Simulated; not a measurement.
# C₂H₄AlCl: reading failed and doubtful runs

3 inputs were typed for C₂H₄AlCl. Each is run as it stands; the log then has to tell whether the result can be used.

Method: the settings change from run to run; program: unnamed code, Gaussian basis.

## (1) The molecule

The structure was relaxed beforehand with PBE0-D4 in a triple-zeta def2 set.

8 atoms, charge 0, spin multiplicity 1.

Atoms are counted from 1 here; the program's logs count them from 0.

Bond lengths: Al1–C2 1.935 Å, Al1–H5 1.584 Å, Al1–H6 1.586 Å, C2–C3 1.330 Å, C2–H7 1.088 Å, C3–Cl4 1.729 Å, C3–H8 1.085 Å. Angles: C2–Al1–H5 121.1°, C2–Al1–H6 116.6°, H5–Al1–H6 122.2°, Al1–C2–C3 117.8°, Al1–C2–H7 124.9°, C3–C2–H7 117.4°, C2–C3–Cl4 124.7°, C2–C3–H8 124.1°, Cl4–C3–H8 111.1°.

As a file:

```tsv
atom	x (Å)	y (Å)	z (Å)
Al1	-0.14469	1.52571	-0.22351
C2	0.36956	-0.32384	-0.46918
C3	-0.04233	-1.20657	0.43619
Cl4	0.31107	-2.89834	0.39374
H5	0.30192	2.64400	-1.25277
H6	-1.02848	1.85408	1.05243
H7	0.97205	-0.69768	-1.29434
H8	-0.64711	-0.95446	1.30154
```

## (2) Input 1

The input, in.yaml:

```yaml
crystal:
  periodic: [false, false, false]
  atoms:
    - {symbol: Al, position_ang: [-0.144687, 1.525706, -0.223513]}
    - {symbol: C, position_ang: [0.369555, -0.323842, -0.469180]}
    - {symbol: C, position_ang: [-0.042328, -1.206568, 0.436192]}
    - {symbol: Cl, position_ang: [0.311075, -2.898343, 0.393736]}
    - {symbol: H, position_ang: [0.301924, 2.644002, -1.252766]}
    - {symbol: H, position_ang: [-1.028479, 1.854083, 1.052431]}
    - {symbol: H, position_ang: [0.972052, -0.697676, -1.294342]}
    - {symbol: H, position_ang: [-0.647113, -0.954460, 1.301543]}
basis:
  gaussian: {orbitals: STO-3G, fitting: {mean_field: cc-pVTZ-jkfit}}
magnetization: {spin_polarized: true, initial_magnetization: 4}
hamiltonian: {xc: {name: wB97X}}
scf: {lower_state_search: full}
output: {forces: true}
```

Started as:

```bash
> dft run in.yaml --threads 2 --pin off --events-out ev --progress --plain --max-ram 4352MiB
```

The log of the run, cut to the lines that bear on the results:

```text
Functional definition: wB97X
  name "wB97X"
  cite "Chai & Head-Gordon, J. Chem. Phys. 128, 084106 (2008) doi:10.1063/1.2834918"
  cite "Becke, J. Chem. Phys. 107, 8554 (1997) doi:10.1063/1.475007"
[...]
  # The coefficients of nought are those of the uniform gas.
[...]
      + exact_x_lr(omega)
[...]
      + integral(e_c_pw_opposite_spin*poly(b97_u_opposite, 1, cos1, cos2, cos3, cos4))
520 factors; integrals over basis functions are off by at most 8.8e-4 eV
520 factors; integrals over basis functions are off by at most 3.0e-7 eV
[...]
mean field -21002.21028694 eV, -771.8169922358 hartree, gradient 8.8e-6 eV, S^2 6.008364; 14 other end points of the search recorded, 0 dependent functions left out
[...]
reference -21002.21026986 eV, -771.8169916078 hartree; 25, 21 occupied and 7, 11 virtual orbitals, 520 factors
Total energy: -21002.21026986 eV, -771.8169916078 hartree
Atom 0 at    -0.144687     1.525706    -0.223513 Å, force    -1.437782     4.948365     0.751187 eV/Å
Atom 1 at     0.369555    -0.323842    -0.469180 Å, force     5.028513     4.820002    -9.266583 eV/Å
Atom 2 at    -0.042328    -1.206568     0.436192 Å, force    -5.067353    -7.088002    10.007079 eV/Å
Atom 3 at     0.311075    -2.898343     0.393736 Å, force     0.507053    -1.049381    -0.473623 eV/Å
Atom 4 at     0.301924     2.644002    -1.252766 Å, force     0.040079    -1.527369     0.396309 eV/Å
Atom 5 at    -1.028479     1.854083     1.052431 Å, force     0.811239    -1.065040    -0.941884 eV/Å
Atom 6 at     0.972052    -0.697676    -1.294342 Å, force     0.303880     0.831731    -0.722582 eV/Å
Atom 7 at    -0.647113    -0.954460     1.301543 Å, force    -0.185630     0.129695     0.250096 eV/Å
Dipole moment:     0.080015    -0.198571    -0.064791 e Å
```

It took 13 s on 2 threads of Arm Neoverse V2, shared host.

Diagnosis: It ended without an error, which proves nothing about the input. The spin is set far too high for this molecule. It asks for 4 unpaired electrons; the ground state has 0. Its energy belongs to an excited spin state, not the ground state. Cure: set initial_magnetization back to that of the ground state.

## (3) Input 2

The input, in.yaml:

```yaml
crystal:
  periodic: [false, false, false]
  atoms:
    - {symbol: Al, position_ang: [-0.318310, 3.356552, -0.491728]}
    - {symbol: C, position_ang: [0.813022, -0.712452, -1.032195]}
    - {symbol: C, position_ang: [-0.093121, -2.654450, 0.959622]}
    - {symbol: Cl, position_ang: [0.684365, -6.376355, 0.866219]}
    - {symbol: H, position_ang: [0.664233, 5.816804, -2.756086]}
    - {symbol: H, position_ang: [-2.262653, 4.078983, 2.315347]}
    - {symbol: H, position_ang: [2.138515, -1.534888, -2.847553]}
    - {symbol: H, position_ang: [-1.423650, -2.099811, 2.863394]}
basis:
  gaussian: {orbitals: def2-SVP}
hamiltonian: {xc: {name: PBE0}}
output: {forces: true}
```

The command is unchanged.

The log of the run, cut to the lines that bear on the results:

```text
Functional definition: PBE0
  name "PBE0"
  cite "Adamo & Barone, J. Chem. Phys. 110, 6158 (1999) doi:10.1063/1.478522"
  cite "Perdew, Burke & Ernzerhof, Phys. Rev. Lett. 77, 3865 (1996) doi:10.1103/PhysRevLett.77.3865"
  parent pbe
[...]
820 factors; integrals over basis functions are off by at most 3.9e-4 eV
[...]
mean field -21208.55259242 eV, -779.3999320983 hartree, gradient 1.1e-5 eV, S^2 0.000000; 10 other end points of the search recorded, 0 dependent functions left out
[...]
reference -21208.55264400 eV, -779.3999339938 hartree; 23, 23 occupied and 61, 61 virtual orbitals, 820 factors
Total energy: -21208.55264400 eV, -779.3999339938 hartree
Atom 0 at    -0.318310     3.356552    -0.491728 Å, force    -0.140459     0.508079     0.066312 eV/Å
Atom 1 at     0.813022    -0.712452    -1.032195 Å, force     0.712199    -1.165236    -0.758460 eV/Å
Atom 2 at    -0.093121    -2.654450     0.959622 Å, force    -0.619941     0.532155     0.805051 eV/Å
Atom 3 at     0.684365    -6.376355     0.866219 Å, force    -0.110940     0.508021     0.020251 eV/Å
Atom 4 at     0.664233     5.816804    -2.756086 Å, force    -0.202427    -0.552816     0.480268 eV/Å
Atom 5 at    -2.262653     4.078983     2.315347 Å, force     0.417711    -0.185134    -0.594095 eV/Å
Atom 6 at     2.138515    -1.534888    -2.847553 Å, force    -1.383400     0.702225     1.941475 eV/Å
Atom 7 at    -1.423650    -2.099811     2.863394 Å, force     1.327256    -0.347294    -1.960802 eV/Å
Dipole moment:    -0.160770     2.025356    -0.357202 e Å
```

It took 6.5 s on 2 threads of Arm Neoverse V2, shared host.

Diagnosis: The run converged, but a converged run isn't a right one. The geometry is stretched to more than twice its size. The shortest distance is 2.39 Å (C3–H8), against 1.09 Å in the relaxed molecule. Its energy is no property of the relaxed molecule. Cure: use the relaxed coordinates.

## (4) Input 3

The input, in.yaml:

```yaml
crystal:
  periodic: [false, false, false]
  atoms:
    - {symbol: Al, position_ang: [-0.144687, 1.525706, -0.223513]}
    - {symbol: C, position_ang: [0.369555, -0.323842, -0.469180]}
    - {symbol: C, position_ang: [-0.042328, -1.206568, 0.436192]}
    - {symbol: Cl, position_ang: [0.311075, -2.898343, 0.393736]}
    - {symbol: H, position_ang: [0.301924, 2.644002, -1.252766]}
    - {symbol: H, position_ang: [-1.028479, 1.854083, 1.052431]}
    - {symbol: H, position_ang: [0.972052, -0.697676, -1.294342]}
    - {symbol: H, position_ang: [-0.647113, -0.954460, 1.301543]}
basis:
  gaussian: {orbitals: x2c-TZVPPall, fitting: {mean_field: cc-pVTZ-jkfit}}
magnetization: {spin_polarized: true, initial_magnetization: 1}
hamiltonian: {xc: {name: PBE0-DH}}
```

Launched as before.

The log of the run:

```text
Error: a molecule whose nuclei and cores have a total charge of 46 cannot have a net charge of 0 together with 1 unpaired electrons
```

Run time: 0.05 s. Hardware: 2 threads of Arm Neoverse V2, shared host.

**Diagnosis.** The program refused the input. The number of unpaired electrons doesn't fit the electron count. Fix: make charge and initial_magnetization agree: an even electron count takes an even number of unpaired electrons.

## (5) How the tries ended

```tsv
input	level	ended	cause	time
1	wB97X/STO-3G	converged	the spin is set far too high for this molecule	13 s
2	PBE0/def2-SVP	converged	the geometry is stretched to more than twice its size	6.5 s
3	PBE0-DH/x2c-TZVPPall	refused	the number of unpaired electrons doesn't fit the electron count	0.05 s
```

2 converged, 1 refused. A refusal costs next to no computing time. The dangerous case is the input that converges on a wrong geometry, charge, spin, basis or grid: often only a look at the input shows it.
